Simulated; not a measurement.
This session for a convergence test of the plane-wave cutoff of SnTe₃, space group Fm-3m with the program through its Python package holds a mistake.

The script reads `snte3.extxyz`:
```text
4
Lattice="0.0 3.861219 3.861219 3.861219 0.0 3.861219 3.861219 3.861219 0.0" Properties=species:S:1:pos:R:3 pbc="T T T"
Sn    0.00000000    0.00000000    0.00000000
Te    1.93060950    1.93060950    1.93060950
Te    5.79182850    5.79182850    5.79182850
Te    3.86121900    3.86121900    3.86121900
```

At the Python prompt:
```pycon
>>> import csv
>>> import dft
>>> system = dft.Crystal.from_extxyz("snte3.extxyz")
>>> system.resolved().sites[-1]
Site(symbol='Te', position=(0.5, 0.5, 0.5), moment=None, axis=None, held=None, saved=None)
>>> calc = (
...     system.calculation()
...     .functional("rpbe")
...     .kpoints(mesh=(4, 4, 4))
...     .occupations("Fixed")
...     .mixing("anderson", ndim=8, beta=0.6)
...     .band_table()
... )
>>> rows = []
>>> for value in [250, 325, 400, 475, 550, 625]:
...     rep = calc.basis(value).run(threads=1, backend="cpu").report
...     rows.append((value, rep["free_energy_ev"] / len(rep["lattice"]["sites"]), rep["n_iterations"], rep["gap_by_band_count_ev"], rep["n_pw"]))
...
DeckWarning: basis.ecutwfc = 250 eV is below the records' recommended 420 eV, and the density's cutoff is lower with it unless basis.ecutrho_ratio is high enough to keep the records' density cutoff: compare with a run at a higher cutoff
RunWarning: iter 1: σ=0 fill of 31 bands saw a band overlap (occupied 11.3913 eV > unoccupied 9.1595 eV) — on an unconverged iterate often a transient of an unconverged empty band; one that stands at the close is told there (band_overlap_at_count); if the run [...]
RunWarning: a fill by count may have filled part of one level: at k-index 0 the highest filled band, 9.129085 eV, and the lowest empty band, 9.129085 eV, stand 1.652e-13 eV apart, within the solve's uncertainty, 3.162e-4 eV. If they are one level, whatever [...]
RunWarning: the bands overlap at the fill by count (31 filled at each k-point of a channel): the highest filled level, 11.385425 eV at k-index 2, stands 2.2563 eV over the lowest empty one, 9.129085 eV at k-index 0, so that a fill of the lowest levels lies [...]
DeckWarning: basis.ecutwfc = 325 eV is below the records' recommended 420 eV, and the density's cutoff is lower with it unless basis.ecutrho_ratio is high enough to keep the records' density cutoff: compare with a run at a higher cutoff
DeckWarning: basis.ecutwfc = 400 eV is below the records' recommended 420 eV, and the density's cutoff is lower with it unless basis.ecutrho_ratio is high enough to keep the records' density cutoff: compare with a run at a higher cutoff
>>> with open("ecut.csv", "w", newline="") as handle:
...     writer = csv.writer(handle)
...     writer.writerow(["cutoff (eV)", "F/atom (eV)", "iterations", "gap by band count (eV)", "plane waves"])
...     writer.writerows([round(v, 5) if isinstance(v, float) else v for v in row] for row in rows)
...
71
>>> # the last row is the reference
>>> for row in rows[:-1]:
...     shift = 1000 * (row[1] - rows[-1][1])
...     print(f"{row[0]}: {shift:+.2f} meV/atom" + ("  (within 5 meV)" if abs(shift) < 5 else ""))
...
250: +783.59 meV/atom
325: +13.86 meV/atom
400: +1.38 meV/atom  (within 5 meV)
475: +0.26 meV/atom  (within 5 meV)
550: +0.07 meV/atom  (within 5 meV)
```

The session ran to its end, but the result can't be trusted. Why?

The fault: fixed occupations, though the bands overlap at this level of theory. Mended:

```diff
--- before
+++ after
@@
     .kpoints(mesh=(4, 4, 4))
-    .occupations("Fixed")
+    .occupations("fermi_dirac", width=0.1)
     .mixing("anderson", ndim=8, beta=0.6)
-    .band_table()
 )
@@
     rep = calc.basis(value).run(threads=1, backend="cpu").report
-    rows.append((value, rep["free_energy_ev"] / len(rep["lattice"]["sites"]), rep["n_iterations"], rep["gap_by_band_count_ev"], rep["n_pw"]))
+    rows.append((value, rep["free_energy_ev"] / len(rep["lattice"]["sites"]), rep["n_iterations"], rep["n_pw"]))
 
@@
     writer = csv.writer(handle)
-    writer.writerow(["cutoff (eV)", "F/atom (eV)", "iterations", "gap by band count (eV)", "plane waves"])
+    writer.writerow(["cutoff (eV)", "F/atom (eV)", "iterations", "plane waves"])
     writer.writerows([round(v, 5) if isinstance(v, float) else v for v in row] for row in rows)
```

Typed at the interpreter:
```pycon
[earlier lines as before]
>>> calc = (
...     system.calculation()
...     .functional("rpbe")
...     .kpoints(mesh=(4, 4, 4))
...     .occupations("fermi_dirac", width=0.1)
...     .mixing("anderson", ndim=8, beta=0.6)
... )
>>> rows = []
>>> for value in [250, 325, 400, 475, 550, 625]:
...     rep = calc.basis(value).run(threads=1, backend="cpu").report
...     rows.append((value, rep["free_energy_ev"] / len(rep["lattice"]["sites"]), rep["n_iterations"], rep["n_pw"]))
...
DeckWarning: basis.ecutwfc = 250 eV is below the records' recommended 420 eV, and the density's cutoff is lower with it unless basis.ecutrho_ratio is high enough to keep the records' density cutoff: compare with a run at a higher cutoff
DeckWarning: basis.ecutwfc = 325 eV is below the records' recommended 420 eV, and the density's cutoff is lower with it unless basis.ecutrho_ratio is high enough to keep the records' density cutoff: compare with a run at a higher cutoff
DeckWarning: basis.ecutwfc = 400 eV is below the records' recommended 420 eV, and the density's cutoff is lower with it unless basis.ecutrho_ratio is high enough to keep the records' density cutoff: compare with a run at a higher cutoff
>>> with open("ecut.csv", "w", newline="") as handle:
...     writer = csv.writer(handle)
...     writer.writerow(["cutoff (eV)", "F/atom (eV)", "iterations", "plane waves"])
...     writer.writerows([round(v, 5) if isinstance(v, float) else v for v in row] for row in rows)
...
48
>>> # the last row is the reference
>>> for row in rows[:-1]:
...     shift = 1000 * (row[1] - rows[-1][1])
...     print(f"{row[0]}: {shift:+.2f} meV/atom" + ("  (within 5 meV)" if abs(shift) < 5 else ""))
...
250: +782.96 meV/atom
325: +13.77 meV/atom
400: +1.37 meV/atom  (within 5 meV)
475: +0.26 meV/atom  (within 5 meV)
550: +0.07 meV/atom  (within 5 meV)
```

File `ecut.csv` afterwards:
```csv
cutoff (eV),F/atom (eV),iterations,plane waves
250,-6748.84289,7,1037
325,-6749.61208,7,1471
400,-6749.62448,7,2085
475,-6749.62559,7,2733
550,-6749.62578,7,3383
625,-6749.62585,7,4015
```

The mesh is modest for a metal, so energies can be off by several to tens of meV an atom and pressures by half a GPa or more; differences at equal mesh fare better. The structure comes from a database of computed cells and needn't be a stable or known phase. Warnings are shown shortened and without file and line. Shifts are counted from the last row, which is itself no proven limit. The whole script took 9 s on 1 thread of Arm Neoverse V2, with other jobs on the host, peak memory 0.47 GiB.

(Lines on the test bed's own set-up are left out of the output.)
